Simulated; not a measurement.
# Ca7Se: what a guessed cell relaxes into

The task: take a trial cell of Ca7Se to zero force and stress.

Method: DFT PBE, scalar-relativistic, plane waves, PAW.

## Step 1: The starting structure

Symmetry: Fm-3m, No. 225, cubic system. The conventional cell has a = 9.075 Å, b = 9.075 Å, c = 9.075 Å, α = 90.00°, β = 90.00°, γ = 90.00°. Ca (site symmetry mmm) has 10 Ca at 3.21 Å and 2 Se at 3.21 Å as nearest neighbours. Ca (site symmetry m-3m) is surrounded by 12 Ca at 3.21 Å. Se (site symmetry m-3m) has 12 Ca at 3.21 Å as nearest neighbours.

Coordinates:

```
CELL_PARAMETERS angstrom
0.00000 4.53751 4.53751
4.53751 0.00000 4.53751
4.53751 4.53751 0.00000
ATOMIC_POSITIONS crystal
Ca 0.00000 0.00000 0.50000
Ca 0.50000 0.00000 0.50000
Ca 0.00000 0.50000 0.50000
Ca 0.50000 0.50000 0.00000
Ca 0.00000 0.50000 0.00000
Ca 0.50000 0.00000 0.00000
Ca 0.50000 0.50000 0.50000
Se 0.00000 0.00000 0.00000
```

Recipe of the guess: species swapped into a database cell of Zn7Mo (Fm-3m, No. 225), with Ca on the Zn sites and Se on the Mo sites. Lengths come from tabulated atomic sizes and are only a guess.

## Step 2: A first look at the guess

File input.yaml:

```yaml
crystal:
  lattice:
    - [0.0, 4.53751154, 4.53751154]
    - [4.53751154, 0.0, 4.53751154]
    - [4.53751154, 4.53751154, 0.0]
  atoms:
    - { symbol: Ca, position: [0.0, 0.0, 0.5] }
    - { symbol: Ca, position: [0.5, 0.0, 0.5] }
    - { symbol: Ca, position: [0.0, 0.5, 0.5] }
    - { symbol: Ca, position: [0.5, 0.5, 0.0] }
    - { symbol: Ca, position: [0.0, 0.5, 0.0] }
    - { symbol: Ca, position: [0.5, 0.0, 0.0] }
    - { symbol: Ca, position: [0.5, 0.5, 0.5] }
    - { symbol: Se, position: [0.0, 0.0, 0.0] }
basis:
  ecutwfc: 420
kpoints:
  mp_grid: { grid: [4, 4, 4] }
hamiltonian:
  xc: pbe
scf:
  occupations: { method: gaussian, width: 0.1 }
  lower_state_search: "off"
output:
  forces: true
  stress: true
  eigenvalues: true
```

Started as:

```console
> dft run input.yaml --threads 1 --pin off --max-ram 2048MiB --backend cpu --events-out ev --progress --plain --runs-dir out
```

Standard output, cut to the lines that bear on the results:

```text
[...]
SCF converged after 8 iterations
Free energy (F): -18183.952941 eV
[...]
E sigma→0 (E₀):  -18183.932224 eV
Entropy (-TS):   -0.041433 eV (-5.179 meV/atom)
Fermi energy:    10.474611 eV
[...]
--- Forces (eV/Å), atoms counted from 1 ---
  atom   1  Ca     0.00000000     0.00000000    -0.00000000
  atom   2  Ca     0.00000000    -0.00000000     0.00000000
  atom   3  Ca     0.00000000     0.00000000    -0.00000000
  atom   4  Ca     0.00000000    -0.00000000    -0.00000000
  atom   5  Ca     0.00000000    -0.00000000    -0.00000000
  atom   6  Ca     0.00000000    -0.00000000    -0.00000000
  atom   7  Ca     0.00000000     0.00000000     0.00000000
  atom   8  Se     0.00000000    -0.00000000    -0.00000000
[...]
--- Stress (GPa, compression-positive) ---
       19.136238       0.000000       0.000000
        0.000000      19.136238       0.000000
        0.000000       0.000000      19.136238
  P = ⅓ Tr σ = 19.1362 GPa (191.362 kbar)
--- Band table (eV; the first three rows and the last of 8) ---
[...]
```

Run time: 2.4 s. Hardware: 1 thread of Intel Xeon 6975P-C (Granite Rapids), shared host; peak memory 0.49 GiB.

From the probe: pressure 19.1 GPa, largest force 0.00 eV/Å, gap on this mesh none (metal). A cheap, loose relaxation comes first.

## Step 3: A loose first relaxation

Edit input.yaml of step 2 so:

```diff
@@ -27 +27,6 @@
   eigenvalues: true
+relax:
+  adjacent_minimum: "off"
+  f_tol: 0.04
+  max_steps: 70
+  cell: { stress_tol: 0.4 }
```

Started as:

```console
> dft run input.yaml --threads 1 --pin off --max-ram 2048MiB --backend cpu --events-out ev --progress --plain --runs-dir out
```

Standard output:

```text
Warning: RAYON_NUM_THREADS=1 ignored (pool sized by the plan → 1); use --threads N
Engine: dft, x86_64-unknown-linux-gnu
Pseudopotentials: kind: paw
Pseudopotential: Ca, paw, valence charge 10, recommended cutoff 420 eV (normal), Ca.paw
Pseudopotential: Se, paw, valence charge 16, recommended cutoff 420 eV (normal), Se.paw
Functional definition: PBE
  parameter kappa = 0.804
  parameter beta = 0.06672455060314922
  exchange = pbe_x(kappa = kappa, mu = beta*pi^2/3)
  correlation = pbe_c(beta = beta)
Crystal: 8 atoms, lattice volume = 186.846 Å³
Basis set: ecut = 420 eV, 3695 PW (Γ), exchange–correlation on 90×90×90 points (8 copies of the dense FFT grid, shifted against one another)
Bands: 52, of which v1, the nominal top of the filled ones, is band 43 counted from 1 (42 counted from 0)
Symmetry: 48 space group operations
Space group: Fm-3m (ITA 225), of the structure as read, at distance tolerance 5.7e-5 Å
k-points: 8 of 64
Non-local potential: Ca, projectors of the file, l = 0: 3, l = 1: 2, l = 2: 2
Non-local potential: Se, projectors of the file, l = 0: 2, l = 1: 2, l = 2: 3, l = 3: 1
PAW form: soft (Blöchl's): semilocal exchange-correlation on the pseudo side does not see the compensation charge
PAW one-centre angular grid: Ca, 110 points (default); XC on 64 Gauss nodes
PAW one-centre angular grid: Se, 590 points (default); XC on 64 Gauss nodes
Initial density: superposition of atomic densities (neutral atoms: chi_scale 0, normalization atom), corrected by the library's trained network
Initial wavefunctions: pseudopotential atomic-orbital guess
Functional: x = pbe(κ = 0.804, μ = 0.2195149727645171), c = pbe(β = 0.06672455060314922)
SCF iter   1: F=—  HF=-18183.957475 eV  |F-HF|=—  |Δ(HF+E_count)|=         —  Δρ=3.32e-3  dr2=3.69e-2  ethr=1.77e-3  ⟨swp⟩=12.8  Hψ=2258  notcnv=0
preconditioner: auto → Kerker (q_TF=auto, 2.397 Å⁻¹)  [metal: Δε(μ)=0.083 eV  Ē_g=3.208 eV  σ=0.100 eV  W_gap=0.43  n_scr=50 (ndim 8)  ℏωp=11.5 eV  f_vac=0.000  D(μ)=8.15/eV (n_scr^D=64)]
SCF iter   2: F=—  HF=-18183.955721 eV  |F-HF|=—  |Δ(HF+E_count)|=   1.75e-3  Δρ=2.18e-3  dr2=1.79e-2  ethr=4.30e-5  ⟨swp⟩=1.1  Hψ=482  notcnv=0
SCF iter   3: F=—  HF=-18183.952865 eV  |F-HF|=—  |Δ(HF+E_count)|=   2.86e-3  Δρ=3.76e-4  dr2=3.74e-4  ethr=2.08e-5  ⟨swp⟩=2.0  Hψ=480  notcnv=0  defer=1
SCF iter   4: F=—  HF=-18183.952802 eV  |F-HF|=—  |Δ(HF+E_count)|=   6.35e-5  Δρ=1.70e-4  dr2=6.86e-5  ethr=4.35e-7  ⟨swp⟩=2.1  Hψ=754  notcnv=0  defer=1
SCF iter   5: F=—  HF=-18183.952943 eV  |F-HF|=—  |Δ(HF+E_count)|=   1.41e-4  Δρ=5.92e-5  dr2=1.60e-5  ethr=7.97e-8  ⟨swp⟩=2.0  Hψ=747  notcnv=0  defer=1
SCF iter   6: F=—  HF=-18183.952940 eV  |F-HF|=—  |Δ(HF+E_count)|=   2.13e-6  Δρ=2.34e-5  dr2=1.19e-6  ethr=1.87e-8  ⟨swp⟩=2.0  Hψ=753  notcnv=0  defer=1
SCF iter   7: F=—  HF=-18183.952941 eV  |F-HF|=—  |Δ(HF+E_count)|=   1.38e-7  Δρ=4.77e-6  dr2=1.02e-7  ethr=1.38e-9  ⟨swp⟩=2.0  Hψ=489  notcnv=0  defer=1
SCF iter   8: F=-18183.952941 eV  HF=-18183.952941 eV  |F-HF|=2.02e-9  |Δ(HF+E_count)|=   1.18e-8  Δρ=1.15e-6  dr2=4.22e-9  ethr=1.16e-10  ⟨swp⟩=9.2  Hψ=1416  notcnv=0
SCF 1 converged in 8 iterations: F = -18183.952941 eV  dr2 = 4.22e-9
relax step   1: F+E_penalty+E_count = -18183.95294053 eV  Δ(F+E_penalty+E_count) = +0.000e0 eV  max|allowed force component| = 3.164e-29 eV/Å  Δτ_max = 0.0000 Å  P = +19.136 GPa  Ω = 186.846 Å³  (8 SCF iters, dr2 threshold 1.00e-7 eV, accepted)
Crystal: 8 atoms, lattice volume = 215.526 Å³
Basis set: ecut = 420 eV, 4279 PW (Γ), exchange–correlation on 90×90×90 points (8 copies of the dense FFT grid, shifted against one another)
Initial density: handed on by an earlier stage of this run
Initial wavefunctions: those handed on with the density
iter 1 solved again at ethr=1.92e-3 eV; its pass at ethr=3.10e-3 eV (dr2=1.65e0 eV) is discarded
SCF iter   1: F=—  HF=-18187.016992 eV  |F-HF|=—  |Δ(HF+E_count)|=         —  Δρ=1.39e-2  dr2=1.65e0  ethr=1.92e-3  ⟨swp⟩=1.0  Hψ=2346  notcnv=0
preconditioner: auto → Kerker (q_TF=auto, 2.341 Å⁻¹)  [metal: Δε(μ)=0.002 eV  Ē_g=3.308 eV  σ=0.100 eV  W_gap=0.01  n_scr=58 (ndim 8)  ℏωp=10.7 eV  f_vac=0.000  D(μ)=7.43/eV (n_scr^D=58)]
SCF iter   2: F=—  HF=-18186.737989 eV  |F-HF|=—  |Δ(HF+E_count)|=   2.79e-1  Δρ=7.13e-3  dr2=5.98e-1  ethr=1.92e-3  ⟨swp⟩=2.1  Hψ=551  notcnv=0
SCF iter   3: F=—  HF=-18186.591375 eV  |F-HF|=—  |Δ(HF+E_count)|=   1.47e-1  Δρ=2.72e-3  dr2=6.26e-2  ethr=6.95e-4  ⟨swp⟩=3.1  Hψ=897  notcnv=0  defer=8
SCF iter   4: F=—  HF=-18186.568533 eV  |F-HF|=—  |Δ(HF+E_count)|=   2.28e-2  Δρ=1.93e-3  dr2=1.21e-2  ethr=7.28e-5  ⟨swp⟩=2.0  Hψ=757  notcnv=0  defer=8
SCF iter   5: F=—  HF=-18186.566421 eV  |F-HF|=—  |Δ(HF+E_count)|=   2.11e-3  Δρ=4.38e-4  dr2=4.81e-4  ethr=1.41e-5  ⟨swp⟩=2.0  Hψ=485  notcnv=0  defer=8
SCF iter   6: F=—  HF=-18186.566495 eV  |F-HF|=—  |Δ(HF+E_count)|=   7.36e-5  Δρ=1.09e-4  dr2=3.51e-5  ethr=5.59e-7  ⟨swp⟩=2.0  Hψ=766  notcnv=0  defer=11
SCF iter   7: F=—  HF=-18186.566490 eV  |F-HF|=—  |Δ(HF+E_count)|=   5.06e-6  Δρ=2.18e-5  dr2=1.39e-6  ethr=4.09e-8  ⟨swp⟩=2.0  Hψ=751  notcnv=0  defer=11
SCF iter   8: F=-18186.566489 eV  HF=-18186.566489 eV  |F-HF|=6.66e-8  |Δ(HF+E_count)|=   9.20e-8  Δρ=5.66e-6  dr2=1.19e-7  ethr=9.30e-10  ⟨swp⟩=11.2  Hψ=2117  notcnv=0
SCF 2 converged in 8 iterations: F = -18186.566489 eV  dr2 = 1.19e-7
relax step   2: F+E_penalty+E_count = -18186.56648937 eV  Δ(F+E_penalty+E_count) = -2.614e0 eV  max|allowed force component| = 2.754e-29 eV/Å  Δτ_max = 0.0000 Å  P = +10.691 GPa  Ω = 215.526 Å³  energy of the carried Pulay correction = -1.307e-3 eV  (8 SCF iters, dr2 threshold 8.00e-7 eV, accepted)
Crystal: 8 atoms, lattice volume = 247.000 Å³
Basis set: ecut = 420 eV, 4909 PW (Γ), exchange–correlation on 90×90×90 points (8 copies of the dense FFT grid, shifted against one another)
iter 1 solved again at ethr=1.82e-3 eV; its pass at ethr=3.10e-3 eV (dr2=1.56e0 eV) is discarded
SCF iter   1: F=—  HF=-18188.478649 eV  |F-HF|=—  |Δ(HF+E_count)|=         —  Δρ=1.26e-2  dr2=1.57e0  ethr=1.82e-3  ⟨swp⟩=1.2  Hψ=2395  notcnv=0
preconditioner: auto → Kerker (q_TF=auto, 2.288 Å⁻¹)  [metal: Δε(μ)=0.012 eV  Ē_g=3.168 eV  σ=0.100 eV  W_gap=0.07  n_scr=58 (ndim 8)  ℏωp=10.0 eV  f_vac=0.000  D(μ)=10.07/eV (n_scr^D=64)]
SCF iter   2: F=—  HF=-18188.207841 eV  |F-HF|=—  |Δ(HF+E_count)|=   2.71e-1  Δρ=6.17e-3  dr2=5.49e-1  ethr=1.82e-3  ⟨swp⟩=2.4  Hψ=548  notcnv=0
SCF iter   3: F=—  HF=-18188.068720 eV  |F-HF|=—  |Δ(HF+E_count)|=   1.39e-1  Δρ=2.21e-3  dr2=4.49e-2  ethr=6.38e-4  ⟨swp⟩=3.0  Hψ=612  notcnv=0  defer=7
SCF iter   4: F=—  HF=-18188.058491 eV  |F-HF|=—  |Δ(HF+E_count)|=   1.02e-2  Δρ=7.80e-4  dr2=2.70e-3  ethr=5.22e-5  ⟨swp⟩=2.0  Hψ=757  notcnv=0  defer=7
SCF iter   5: F=—  HF=-18188.057697 eV  |F-HF|=—  |Δ(HF+E_count)|=   7.94e-4  Δρ=2.88e-4  dr2=3.09e-4  ethr=3.14e-6  ⟨swp⟩=2.0  Hψ=755  notcnv=0  defer=7
SCF iter   6: F=—  HF=-18188.057796 eV  |F-HF|=—  |Δ(HF+E_count)|=   9.96e-5  Δρ=7.56e-5  dr2=1.56e-5  ethr=3.60e-7  ⟨swp⟩=2.0  Hψ=767  notcnv=0  defer=10
SCF iter   7: F=-18188.057804 eV  HF=-18188.057803 eV  |F-HF|=2.21e-7  |Δ(HF+E_count)|=   6.85e-6  Δρ=1.60e-5  dr2=7.84e-7  ethr=9.30e-10  ⟨swp⟩=10.8  Hψ=2613  notcnv=0
SCF 3 converged in 7 iterations: F = -18188.057804 eV  dr2 = 7.84e-7
relax step   3: F+E_penalty+E_count = -18188.05780354 eV  Δ(F+E_penalty+E_count) = -1.491e0 eV  max|allowed force component| = 1.525e-28 eV/Å  Δτ_max = 0.0000 Å  P = +4.969 GPa  Ω = 247.000 Å³  energy of the carried Pulay correction = -2.544e-3 eV  (7 SCF iters, dr2 threshold 8.00e-7 eV, accepted)
[... 13 lines left out ...]
relax step   4: F+E_penalty+E_count = -18188.67056982 eV  Δ(F+E_penalty+E_count) = -6.128e-1 eV  max|allowed force component| = 1.340e-28 eV/Å  Δτ_max = 0.0000 Å  P = +0.882 GPa  Ω = 282.320 Å³  energy of the carried Pulay correction = -3.739e-3 eV  (8 SCF iters, dr2 threshold 8.00e-7 eV, accepted)
[... 12 lines left out ...]
relax step   5: F+E_penalty+E_count = -18188.69667787 eV  Δ(F+E_penalty+E_count) = -2.611e-2 eV  max|allowed force component| = 2.448e-29 eV/Å  Δτ_max = 0.0000 Å  P = +0.071 GPa  Ω = 291.300 Å³  energy of the carried Pulay correction = -4.016e-3 eV  (7 SCF iters, dr2 threshold 8.00e-7 eV, accepted)
[... 11 lines left out ...]
relax step   6: F+E_penalty+E_count = -18188.76348676 eV  Δ(F+E_penalty+E_count) = -6.681e-2 eV  max|allowed force component| = 1.814e-29 eV/Å  Δτ_max = 0.0000 Å  P = +0.505 GPa  Ω = 291.300 Å³  stress off target by 5.05e-1 GPa  SCF on the basis re-selected at this cell (its energy is not comparable with the rows above)  (6 SCF iters)
[... 13 lines left out ...]
relax step   7: F+E_penalty+E_count = -18188.77416265 eV  Δ(F+E_penalty+E_count) = -1.068e-2 eV  max|allowed force component| = 3.755e-29 eV/Å  Δτ_max = 0.0000 Å  P = +0.107 GPa  Ω = 297.070 Å³  energy of the carried Pulay correction = -2.391e-4 eV  (7 SCF iters, dr2 threshold 6.37e-7 eV, accepted)
Basis set: ecut = 420 eV, 5817 PW (Γ), exchange–correlation on 108×108×108 points (8 copies of the dense FFT grid, shifted against one another)
iter 1 solved again at ethr=2.75e-6 eV; its pass at ethr=3.10e-3 eV (dr2=2.36e-3 eV) is discarded
SCF iter   1: F=—  HF=-18188.773920 eV  |F-HF|=—  |Δ(HF+E_count)|=         —  Δρ=1.41e-4  dr2=1.42e-6  ethr=2.75e-6  ⟨swp⟩=3.1  Hψ=2988  notcnv=0
eigensolver tolerance schedule: the retry pair's looser diagonalisation over-reported the residual by 1661.00 of it (diagonalisation noise at an unbounded share of the residual, at the tolerance the schedule requests for it); recorded, not acted on — ethr = c·dr2/N_el stays at c = 1.0e-1
preconditioner: auto → Kerker (q_TF=auto, 2.219 Å⁻¹)  [metal: Δε(μ)=0.064 eV  Ē_g=2.633 eV  σ=0.100 eV  W_gap=0.34  n_scr=58 (ndim 8)  ℏωp=9.1 eV  f_vac=0.000  D(μ)=8.83/eV (n_scr^D=58)]
SCF iter   2: F=—  HF=-18188.774251 eV  |F-HF|=—  |Δ(HF+E_count)|=   3.31e-4  Δρ=7.15e-5  dr2=3.61e-7  ethr=1.65e-9  ⟨swp⟩=3.0  Hψ=757  notcnv=0
SCF iter   3: F=—  HF=-18188.774402 eV  |F-HF|=—  |Δ(HF+E_count)|=   1.51e-4  Δρ=2.30e-6  dr2=8.11e-9  ethr=4.20e-10  ⟨swp⟩=2.0  Hψ=493  notcnv=0
SCF iter   4: F=-18188.774402 eV  HF=-18188.774402 eV  |F-HF|=1.27e-10  |Δ(HF+E_count)|=   8.85e-8  Δρ=6.63e-7  dr2=1.40e-9  ethr=5.95e-12  ⟨swp⟩=5.9  Hψ=1587  notcnv=0
SCF 8 converged in 4 iterations: F = -18188.774402 eV  dr2 = 1.40e-9
relax step   8: F+E_penalty+E_count = -18188.77440220 eV  Δ(F+E_penalty+E_count) = -2.395e-4 eV  max|allowed force component| = 2.781e-29 eV/Å  Δτ_max = 0.0000 Å  P = +0.107 GPa  Ω = 297.070 Å³  stress off target by 1.07e-1 GPa  SCF on the basis re-selected at this cell (its energy is not comparable with the rows above)  (4 SCF iters)
basis re-selected at this cell: Δ(F+E_penalty+E_count) = -2.395e-4 eV, ΔP = -0.000 GPa vs the last step (what re-selecting the basis moved, of the pressure what is left beyond the Pulay correction that the steps carried, after the strain that the cell walked since its last selection, with what the two solves' SCF thresholds leave and, on support functions, any second-order correction that the steps lacked; it is no measure of the basis error at this ecutwfc). The dense FFT grid was sized anew with the basis: this SCF ran on 54×54×54 points, the steps before it on 50×50×50, so part of this shift can come from that change (see relax.cell in the input reference). This SCF's stress stands 1.07e-1 GPa from its target on what of the cell is left free (relax.cell.stress_tol is 4.00e-1 GPa) and its largest allowed force component is 2.78e-29 eV/Å (relax.f_tol is 4.00e-2 eV/Å): within both
SCF converged after 4 iterations
Free energy (F): -18188.774402 eV
Harris-Foulkes:  -18188.774402 eV  (|F-HF|=1.27e-10)
Internal energy: -18188.730257 eV  (E = F + TS)
E sigma→0 (E₀):  -18188.752330 eV
Entropy (-TS):   -0.044145 eV (-5.518 meV/atom)
Fermi energy:    5.888605 eV
--- Per-component energies (eV) ---
  E_band       = -1581.906814
  E_kinetic    = 2050.582486
  E_local      = -8570.019532  (includes V_loc(G=0)·N_el)
  E_nonlocal   = -148.532045
  E_hartree    = 3303.267552
  E_xc         = -1057.435803
  E_vxc        = -1286.525616  (∫ρ·V_xc dr)
  E_paw        = -7919.932117  (= ΣΔE_a)
  E_vpaw       = -233.944760  (= ΣTr[D̂ρ^β])
  E_aug_tail   = -0.000638  (compensation charges beyond the density's cutoff)
  E_ewald      = -5846.660160
  E_smearing   = -0.044145  (= −TS)
  E_closure    = -0.000000  (closes the sum)
  Σ components = -18188.774402   (vs F -18188.774402, Δ=0.00e0)
--- Forces (eV/Å), atoms counted from 1 ---
  atom   1  Ca     0.00000000    -0.00000000     0.00000000
  atom   2  Ca     0.00000000    -0.00000000     0.00000000
  atom   3  Ca     0.00000000    -0.00000000    -0.00000000
  atom   4  Ca     0.00000000    -0.00000000     0.00000000
  atom   5  Ca     0.00000000    -0.00000000    -0.00000000
  atom   6  Ca     0.00000000    -0.00000000    -0.00000000
  atom   7  Ca     0.00000000     0.00000000    -0.00000000
  atom   8  Se     0.00000000    -0.00000000    -0.00000000
  max |Σ_I F_I| component: 1.64e-28 eV/Å
--- Stress (GPa, compression-positive) ---
        0.106854      -0.000000      -0.000000
       -0.000000       0.106854       0.000000
       -0.000000      -0.000000       0.106854
  P = ⅓ Tr σ = 0.1069 GPa (1.069 kbar)
--- Band table (eV; the first three rows and the last of 8) ---
  k-point 0: bands = ["-41.8978", "-41.8978", "-41.8978", "-41.8972", "-41.8972", "-36.1536", "-36.1372", "-36.1372", "-36.1372", "-36.1293", "-36.1293", "-35.7225", "-17.2489", "-17.2441", "-17.2441", "-17.2441", "-17.1897", "-17.1897", "-17.1897", "-17.1568", "-17.1568", "-17.1568", "-17.0644", "-17.0644", "-17.0644", "-17.0627", "-17.0627", "-17.0565", "-17.0565", "-17.0565", "-16.7191", "-16.7191", "-16.7191", "-6.6393", "2.0799", "3.0603", "3.0603", "3.0603", "4.9264", "4.9264", "4.9264", "5.0671", "5.5252", "5.5252", "5.7435", "6.4550", "6.4550", "6.4550", "6.5315", "6.5315", "6.5315", "6.7900"]
  k-point 1: bands = ["-41.8978", "-41.8978", "-41.8978", "-41.8972", "-41.8972", "-36.1512", "-36.1396", "-36.1361", "-36.1361", "-36.1305", "-36.1305", "-35.7226", "-17.2448", "-17.2321", "-17.2321", "-17.2285", "-17.1821", "-17.1752", "-17.1752", "-17.1632", "-17.1632", "-17.1539", "-17.0854", "-17.0774", "-17.0774", "-17.0660", "-17.0660", "-17.0595", "-17.0593", "-17.0593", "-16.7271", "-16.7209", "-16.7209", "-6.6319", "2.1101", "2.9711", "2.9711", "3.1200", "4.4991", "5.0570", "5.1305", "5.1305", "5.5797", "5.5797", "5.9737", "6.5027", "6.5908", "6.5908", "6.6337", "6.6337", "6.6740", "7.0166"]
  k-point 2: bands = ["-41.8978", "-41.8978", "-41.8978", "-41.8972", "-41.8972", "-36.1454", "-36.1453", "-36.1333", "-36.1333", "-36.1333", "-36.1333", "-35.7226", "-17.2447", "-17.2151", "-17.2151", "-17.2051", "-17.1789", "-17.1789", "-17.1658", "-17.1508", "-17.1456", "-17.1456", "-17.1189", "-17.1052", "-17.1052", "-17.0681", "-17.0681", "-17.0628", "-17.0595", "-17.0595", "-16.7353", "-16.7226", "-16.7226", "-6.6245", "2.1098", "2.8944", "2.8944", "3.3823", "3.9639", "5.0657", "5.2206", "5.2206", "5.8412", "5.8412", "5.9766", "6.7001", "6.7001", "6.7915", "6.7915", "6.8642", "6.8874", "7.3059"]
  k-point 7: bands = ["-41.8978", "-41.8978", "-41.8978", "-41.8972", "-41.8972", "-36.1430", "-36.1430", "-36.1374", "-36.1373", "-36.1316", "-36.1316", "-35.7227", "-17.2273", "-17.2017", "-17.2007", "-17.2007", "-17.1952", "-17.1621", "-17.1621", "-17.1579", "-17.1489", "-17.1335", "-17.1100", "-17.1100", "-17.1073", "-17.1006", "-17.0733", "-17.0674", "-17.0674", "-17.0610", "-16.7308", "-16.7308", "-16.7263", "-6.6196", "2.4534", "2.4534", "2.6202", "3.9216", "4.3357", "4.3357", "4.5970", "5.8042", "5.8042", "6.2741", "6.6329", "6.6785", "6.6785", "6.6926", "6.8290", "7.0190", "7.1979", "7.2465"]
--- Relaxed structure (6 steps of the walk, 6 accepted, 2 SCFs on fresh bases) ---
  F+E_penalty+E_count = -18188.77440220 eV   max|allowed force component| = 2.781e-29 eV/Å   (the final SCF, on the basis selected at the relaxed cell)
  cell:  # Å, volume = 297.0703 Å³
    - [2.7085084412553653e-33, 5.295940130949823, 5.295940130949823]
    - [5.295940130949823, 3.326322810205349e-33, 5.295940130949823]
    - [5.295940130949823, 5.295940130949823, -3.2482996709709395e-34]
  atoms:
    - { symbol: Ca, position: [-1.53753640705705e-35, -1.53753640705705e-35, 0.5] }
    - { symbol: Ca, position: [0.5, 0.0, 0.5] }
    - { symbol: Ca, position: [0.0, 0.5, 0.5] }
    - { symbol: Ca, position: [0.5, 0.5, 0.0] }
    - { symbol: Ca, position: [0.0, 0.5, 0.0] }
    - { symbol: Ca, position: [0.5, 0.0, 0.0] }
    - { symbol: Ca, position: [0.5, 0.5, 0.5] }
    - { symbol: Se, position: [-8.272695855810673e-37, 9.654356960461728e-37, 6.649244055906287e-37] }
```

It took 24 s on 1 thread of Intel Xeon 6975P-C (Granite Rapids), shared host; peak memory 0.59 GiB.

Step by step:

```csv
step,energy from step 1 (eV/cell),largest force component (eV/Å),pressure (GPa),volume (Å³)
1,0.0000,0.0000,19.14,186.85
2,-2.6135,0.0000,10.69,215.53
3,-4.1049,0.0000,4.97,247.00
4,-4.7176,0.0000,0.88,282.32
5,-4.7437,0.0000,0.07,291.30
6,-4.8105,0.0000,0.50,291.30
7,-4.8212,0.0000,0.11,297.07
8,-4.8215,0.0000,0.11,297.07
```

Step 1 is the start. Steps 6, 8 each repeat the geometry before them on a plane-wave basis chosen anew, so the energy can jump there without any move.

Lengths and angles in the start's conventional setting:

|  | before | after | change |
| --- | --- | --- | --- |
| a (Å) | 9.075 | 10.592 | +16.7 % |
| b (Å) | 9.075 | 10.592 | +16.7 % |
| c (Å) | 9.075 | 10.592 | +16.7 % |
| volume (Å³/atom) | 23.36 | 37.13 | +59.0 % |
| shortest distance (Å) | 3.209 | 3.745 | +16.7 % |
| space group (0.01 Å) | Fm-3m | Fm-3m | same |

Forces and stress were held to the start's 48 operations: a distortion of lower symmetry was not tested.

(Part 1 of 2 ends here.)
